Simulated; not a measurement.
# GaIr: one cell under several functionals, part 2 of 2

How much do pressure and electronic structure of GaIr hang on the functional? The cell is held and solved under LDA, r²SCAN, PBE. Some runs scale the volume too.

Several functionals; a Materials Project cell.

## Step 7: r²SCAN, PAW, volume × 1.04

input.yaml

```yaml
crystal:
  lattice:
    - [3.0683539434, 0.0, 0.0]
    - [0.0, 3.0683539434, 0.0]
    - [0.0, 0.0, 3.0683539434]
  atoms:
    - { symbol: Ga, position: [0.0, 0.0, 0.0] }
    - { symbol: Ir, position: [0.5, 0.5, 0.5] }
kpoints:
  mp_grid: { grid: [12, 12, 12] }
scf:
  occupations: { method: fermi_dirac, width: 0.08 }
hamiltonian:
  xc: r2scan
  pseudopotentials: { kind: paw }
output:
  forces: true
  stress: true
  eigenvalues: true
  efg: { contact_densities: true }
```

Command:

```bash
> dft run input.yaml --threads 1 --pin off --max-ram 2048MiB --backend cpu --events-out ev --progress --plain --runs-dir out
```

The program printed (excerpt; [...] marks lines left out):

```text
Ir: output.efg is read without spin–orbit coupling, which moves field gradients at and beside such atoms by some per cent and up to a factor of two; PAW files take it under magnetization.noncollinear and magnetization.spin_orbit
[...]
Pseudopotentials: kind: paw
Pseudopotential: Ga, paw, valence charge 13, recommended cutoff 500 eV (meta_gga)
Pseudopotential: Ir, paw, valence charge 17, recommended cutoff 500 eV (meta_gga)
Functional definition: r2SCAN
[...]
Crystal: 2 atoms, lattice volume = 28.888 Å³
Basis set: ecut = 500 eV, 739 PW (Γ), exchange–correlation on 96×96×96 points (64 copies of the dense FFT grid, shifted against one another)
Bands: 19, of which v1, the nominal top of the filled ones, is band 15 counted from 1 (14 counted from 0)
Symmetry: 48 space group operations
Space group: Pm-3m (ITA 221), of the structure as read, at distance tolerance 3.1e-5 Å
k-points: 84 of 1728
[...]
  atom   1  Ga    -0.00000000     0.00000000     0.00000000
  atom   2  Ir     0.00000000     0.00000000    -0.00000000
[...]
--- Stress (GPa, compression-positive) ---
       -9.124972       0.000000       0.000000
        0.000000      -9.124972       0.000000
        0.000000       0.000000      -9.124972
  P = ⅓ Tr σ = -9.1250 GPa (-91.250 kbar)
--- PAW observables at the nuclei: V_zz in 10²¹ V/m², potentials from the cell's mean, atoms counted from 1 ---
  atom   1  Ga V_zz =    +0.000000   η = 0.0000   by run symmetry: forbidden
            electrostatic potential = -4145.178370 V   contact ρ = 187235.939976 e/Å³
  atom   2  Ir V_zz =    -0.000000   η = 0.0000   by run symmetry: forbidden
            electrostatic potential = -15790.545253 V   contact ρ = 11161004.272552 e/Å³
--- Band table (eV; the first three rows and the last of 84) ---
  k-point 0: bands = ["-75.0774", "-31.3346", "-31.3346", "-31.3346", "3.2951", "3.2951", "3.5175", "3.5175", "3.5175", "6.4633", "14.3540", "14.3540", "17.8532", "17.8532", "17.8532", "23.3622", "23.3622", "23.3622", "28.7451"]
[...]
```

It took 4.9 s on 1 thread, shared host.

Result: pressure -9.12 GPa; no gap.

## Step 8: PBE, LAPW

input.yaml

```yaml
crystal:
  lattice:
    - [3.02850068, 0.0, 0.0]
    - [0.0, 3.02850068, 0.0]
    - [0.0, 0.0, 3.02850068]
  atoms:
    - { symbol: Ga, position: [0.0, 0.0, 0.0] }
    - { symbol: Ir, position: [0.5, 0.5, 0.5] }
kpoints:
  mp_grid: { grid: [12, 12, 12] }
  band_path:
    path:
      - [0.0, 0.0, 0.0]
      - [0.0, 0.5, 0.0]
      - [0.5, 0.5, 0.0]
      - [0.0, 0.0, 0.0]
      - [0.5, 0.5, 0.5]
      - [0.0, 0.5, 0.0]
      - [0.5, 0.5, 0.5]
      - [0.5, 0.5, 0.0]
    npoints: 5
scf:
  occupations: { method: fermi_dirac, width: 0.08 }
hamiltonian:
  xc: pbe
  pseudopotentials: { kind: all_electron, lapw: { basis_error: 0.001 } }
output:
  forces: true
  stress: true
  eigenvalues: true
```

Command:

```bash
> dft run input.yaml --threads 1 --pin off --max-ram 2048MiB --backend cpu --events-out ev --progress --plain --runs-dir out
```

The program printed (excerpt; [...] marks lines left out):

```text
LAPW: plane waves up to 8.719 Å⁻¹, error target 1.0e-3 eV per atom; small_component_spin mean_spin; Ga in spheres of 1.278 Å, 21 of its electrons in bands, Dirac shells []; Ir in spheres of 1.344 Å, 41 of its electrons in bands, Dirac shells []
[...]
[... 3 set-up lines as earlier in the session ...]
Functional definition: PBE
[...]
Crystal: 2 atoms, lattice volume = 27.777 Å³
Basis set: ecut = 289.63156966926977 eV, 305 PW (Γ), exchange–correlation at level 2
Bands: 38, of which v1, the nominal top of the filled ones, is band 31 counted from 1 (30 counted from 0)
[... 2 set-up lines as earlier in the session ...]
k-points: 84 of 1728
[...]
the basis was enlarged: its passes take 322.7 KiB over the memory plan, 1 of 1 planned eigensolver slots
[...]
SCF iter  10: F=-537926.542953 eV  HF=-537926.542953 eV  |F-HF|=3.97e-8  |Δ(HF+E_count)|=   3.49e-9  Δρ=1.19e-5  dr2=4.52e-8  ethr=3.53e-10  ⟨swp⟩=2.0  Hψ=9122  notcnv=0
[...]
NSCF: frozen V_eff on 36 k-points
SCF converged after 10 iterations
Free energy (F): -537926.542953 eV
[...]
E sigma→0 (E₀):  -537926.535300 eV
Entropy (-TS):   -0.015306 eV (-7.653 meV/atom)
Fermi energy:    25.063033 eV
[...]
--- Forces (eV/Å), atoms counted from 1 ---
  atom   1  Ga    -0.00000000    -0.00000000    -0.00000000
  atom   2  Ir    -0.00000000     0.00000000    -0.00000000
[...]
--- Stress (GPa, compression-positive) ---
        6.557987      -0.000000       0.000000
       -0.000000       6.557987       0.000000
        0.000000       0.000000       6.557987
  P = ⅓ Tr σ = 6.5580 GPa (65.580 kbar)
--- Band table (eV; the first three rows and the last of 84) ---
[...]
```

Run time: 21 s. Hardware: 1 thread, shared host.

This run gives: pressure 6.56 GPa; no gap.

## Step 9: PBE, PAW

Changes to input.yaml since step 8:

```diff
@@ -25,3 +25,3 @@
   xc: pbe
-  pseudopotentials: { kind: all_electron, lapw: { basis_error: 0.001 } }
+  pseudopotentials: { kind: paw }
 output:
@@ -30 +30,6 @@
   eigenvalues: true
+  efg: { contact_densities: true }
+  write_density: true
+  write_potential: true
+  elf: true
+  volumetric_format: npy
```

Command:

```bash
> dft run input.yaml --threads 1 --pin off --max-ram 2048MiB --backend cpu --events-out ev --progress --plain --runs-dir out
```

The program printed (excerpt; [...] marks lines left out):

```text
Ir: output.efg is read without spin–orbit coupling, which moves field gradients at and beside such atoms by some per cent and up to a factor of two; PAW files take it under magnetization.noncollinear and magnetization.spin_orbit
[...]
[... 4 set-up lines as earlier in the session ...]
[...]
Crystal: 2 atoms, lattice volume = 27.777 Å³
Basis set: ecut = 420 eV, 515 PW (Γ), exchange–correlation on 48×48×48 points (8 copies of the dense FFT grid, shifted against one another)
Bands: 19, of which v1, the nominal top of the filled ones, is band 15 counted from 1 (14 counted from 0)
[... 2 set-up lines as earlier in the session ...]
k-points: 84 of 1728
[...]
  atom   1  Ga    -0.00000000     0.00000000     0.00000000
  atom   2  Ir     0.00000000    -0.00000000     0.00000000
[...]
--- Stress (GPa, compression-positive) ---
        6.529747      -0.000000       0.000000
        0.000000       6.529747       0.000000
        0.000000       0.000000       6.529747
  P = ⅓ Tr σ = 6.5297 GPa (65.297 kbar)
--- PAW observables at the nuclei: V_zz in 10²¹ V/m², potentials from the cell's mean, atoms counted from 1 ---
  atom   1  Ga V_zz =    +0.000000   η = 0.0000   by run symmetry: forbidden
            electrostatic potential = -4145.922833 V   contact ρ = 187407.544098 e/Å³
  atom   2  Ir V_zz =    -0.000000   η = 0.0000   by run symmetry: forbidden
            electrostatic potential = -15791.652529 V   contact ρ = 11165992.976211 e/Å³
--- Band table (eV; the first three rows and the last of 84) ---
  k-point 0: bands = ["-71.9635", "-28.8445", "-28.8445", "-28.8445", "4.9259", "4.9259", "5.1723", "5.1723", "5.1723", "7.7350", "15.4166", "15.4166", "19.0624", "19.0624", "19.0624", "24.3000", "24.3000", "24.3000", "29.6708"]
[...]
```

Run time: 3.4 s. Hardware: 1 thread, shared host.

Read from it: pressure 6.53 GPa; no gap.

## Step 10: PBE, LAPW, volume × 1.04

input.yaml

```yaml
crystal:
  lattice:
    - [3.0683539434, 0.0, 0.0]
    - [0.0, 3.0683539434, 0.0]
    - [0.0, 0.0, 3.0683539434]
  atoms:
    - { symbol: Ga, position: [0.0, 0.0, 0.0] }
    - { symbol: Ir, position: [0.5, 0.5, 0.5] }
kpoints:
  mp_grid: { grid: [12, 12, 12] }
scf:
  occupations: { method: fermi_dirac, width: 0.08 }
hamiltonian:
  xc: pbe
  pseudopotentials: { kind: all_electron, lapw: { basis_error: 0.001 } }
output:
  forces: true
  stress: true
  eigenvalues: true
```

Command:

```bash
> dft run input.yaml --threads 1 --pin off --max-ram 2048MiB --backend cpu --events-out ev --progress --plain --runs-dir out
```

The program printed (excerpt; [...] marks lines left out):

```text
LAPW: plane waves up to 8.580 Å⁻¹, error target 1.0e-3 eV per atom; small_component_spin mean_spin; Ga in spheres of 1.295 Å, 21 of its electrons in bands, Dirac shells []; Ir in spheres of 1.362 Å, 41 of its electrons in bands, Dirac shells []
[...]
[... 4 set-up lines as earlier in the session ...]
[...]
Crystal: 2 atoms, lattice volume = 28.888 Å³
Basis set: ecut = 280.4842019778405 eV, 305 PW (Γ), exchange–correlation at level 2
Bands: 38, of which v1, the nominal top of the filled ones, is band 31 counted from 1 (30 counted from 0)
[... 2 set-up lines as earlier in the session ...]
k-points: 84 of 1728
[...]
SCF iter   1: F=—  HF=-537926.821727 eV  |F-HF|=—  |Δ(HF+E_count)|=         —  Δρ=3.00e-2  dr2=4.19e-1  ethr=6.75e-4  ⟨swp⟩=2.4  Hψ=19795  notcnv=0
[...]
the basis was enlarged: its passes take 301.0 KiB over the memory plan, 1 of 1 planned eigensolver slots
[...]
SCF iter  10: F=-537926.556551 eV  HF=-537926.556551 eV  |F-HF|=4.90e-8  |Δ(HF+E_count)|=   2.14e-8  Δρ=1.23e-5  dr2=5.18e-8  ethr=3.99e-10  ⟨swp⟩=2.0  Hψ=9156  notcnv=0
[...]
SCF converged after 10 iterations
Free energy (F): -537926.556551 eV
[...]
E sigma→0 (E₀):  -537926.548601 eV
Entropy (-TS):   -0.015901 eV (-7.950 meV/atom)
Fermi energy:    23.870728 eV
[...]
--- Forces (eV/Å), atoms counted from 1 ---
  atom   1  Ga    -0.00000000     0.00000000    -0.00000000
  atom   2  Ir    -0.00000000     0.00000000    -0.00000000
[...]
--- Stress (GPa, compression-positive) ---
       -2.295450      -0.000000       0.000000
       -0.000000      -2.295450       0.000000
        0.000000       0.000000      -2.295450
  P = ⅓ Tr σ = -2.2954 GPa (-22.954 kbar)
--- Band table (eV; the first three rows and the last of 84) ---
[...]
```

It took 18 s on 1 thread, shared host.

This run gives: pressure -2.30 GPa; no gap.

## Step 11: PBE, PAW, volume × 1.04

Changes to input.yaml since step 10:

```diff
@@ -14,3 +14,3 @@
   xc: pbe
-  pseudopotentials: { kind: all_electron, lapw: { basis_error: 0.001 } }
+  pseudopotentials: { kind: paw }
 output:
@@ -19 +19,2 @@
   eigenvalues: true
+  efg: { contact_densities: true }
```

Command:

```bash
> dft run input.yaml --threads 1 --pin off --max-ram 2048MiB --backend cpu --events-out ev --progress --plain --runs-dir out
```

The program printed (excerpt; [...] marks lines left out):

```text
Ir: output.efg is read without spin–orbit coupling, which moves field gradients at and beside such atoms by some per cent and up to a factor of two; PAW files take it under magnetization.noncollinear and magnetization.spin_orbit
[...]
[... 4 set-up lines as earlier in the session ...]
[...]
Crystal: 2 atoms, lattice volume = 28.888 Å³
Basis set: ecut = 420 eV, 587 PW (Γ), exchange–correlation on 48×48×48 points (8 copies of the dense FFT grid, shifted against one another)
Bands: 19, of which v1, the nominal top of the filled ones, is band 15 counted from 1 (14 counted from 0)
[... 2 set-up lines as earlier in the session ...]
k-points: 84 of 1728
[...]
  atom   1  Ga    -0.00000000     0.00000000    -0.00000000
  atom   2  Ir     0.00000000    -0.00000000     0.00000000
[...]
--- Stress (GPa, compression-positive) ---
       -2.325415       0.000000       0.000000
        0.000000      -2.325415       0.000000
        0.000000       0.000000      -2.325415
  P = ⅓ Tr σ = -2.3254 GPa (-23.254 kbar)
--- PAW observables at the nuclei: V_zz in 10²¹ V/m², potentials from the cell's mean, atoms counted from 1 ---
  atom   1  Ga V_zz =    -0.000000   η = 0.0000   by run symmetry: forbidden
            electrostatic potential = -4144.800369 V   contact ρ = 187408.060612 e/Å³
  atom   2  Ir V_zz =    +0.000000   η = 0.0000   by run symmetry: forbidden
            electrostatic potential = -15790.520585 V   contact ρ = 11165981.253061 e/Å³
--- Band table (eV; the first three rows and the last of 84) ---
  k-point 0: bands = ["-72.8532", "-29.7288", "-29.7288", "-29.7288", "4.0589", "4.0589", "4.2759", "4.2759", "4.2759", "7.1584", "14.7003", "14.7003", "18.1328", "18.1328", "18.1328", "23.2771", "23.2771", "23.2771", "28.1477"]
[...]
```

Run time: 3 s. Hardware: 1 thread, shared host.

This run gives: pressure -2.33 GPa; no gap.

## Step 12: Comparison

```
                        run  pressure (GPa)  SCF cycles, all passes
                  LDA, LAPW           -7.10                      10
                   LDA, PAW           -7.15                       6
               r²SCAN, LAPW           -0.59                      10
                r²SCAN, PAW           -0.56                       7
r²SCAN, LAPW, volume × 1.04           -9.17                      10
 r²SCAN, PAW, volume × 1.04           -9.12                       7
                  PBE, LAPW            6.56                      10
                   PBE, PAW            6.53                       6
   PBE, LAPW, volume × 1.04           -2.30                      10
    PBE, PAW, volume × 1.04           -2.33                       6
```

## Step 13: Summary of results

The summary covers parts 1 to 2.

| quantity | value |
| --- | --- |
| pressure, LDA (LAPW) | -7.10 GPa |
| pressure, r²SCAN (LAPW) | -0.59 GPa |
| pressure, PBE (LAPW) | 6.56 GPa |
| pressure, r²SCAN, LAPW, volume × 1.04 | -9.17 GPa |
| pressure, PBE, LAPW, volume × 1.04 | -2.30 GPa |

In words: At the same cell the pressure rises in the order LDA (-7.1 GPa) < r²SCAN (-0.6 GPa) < PBE (6.6 GPa) (LAPW): the lower it is, the smaller the cell that the functional wants. A straight line through the two r²SCAN volumes puts zero pressure near 13.85 Å³/atom. A straight line through the two PBE volumes puts zero pressure near 14.30 Å³/atom. Over the pairs set side by side here (LDA, r²SCAN, r²SCAN, PBE, PBE), PAW stays within 0.05 GPa of LAPW. Spin-orbit coupling is left out, though the cell holds Ir; in elements this heavy it can shift bands and gaps by tenths of an eV.
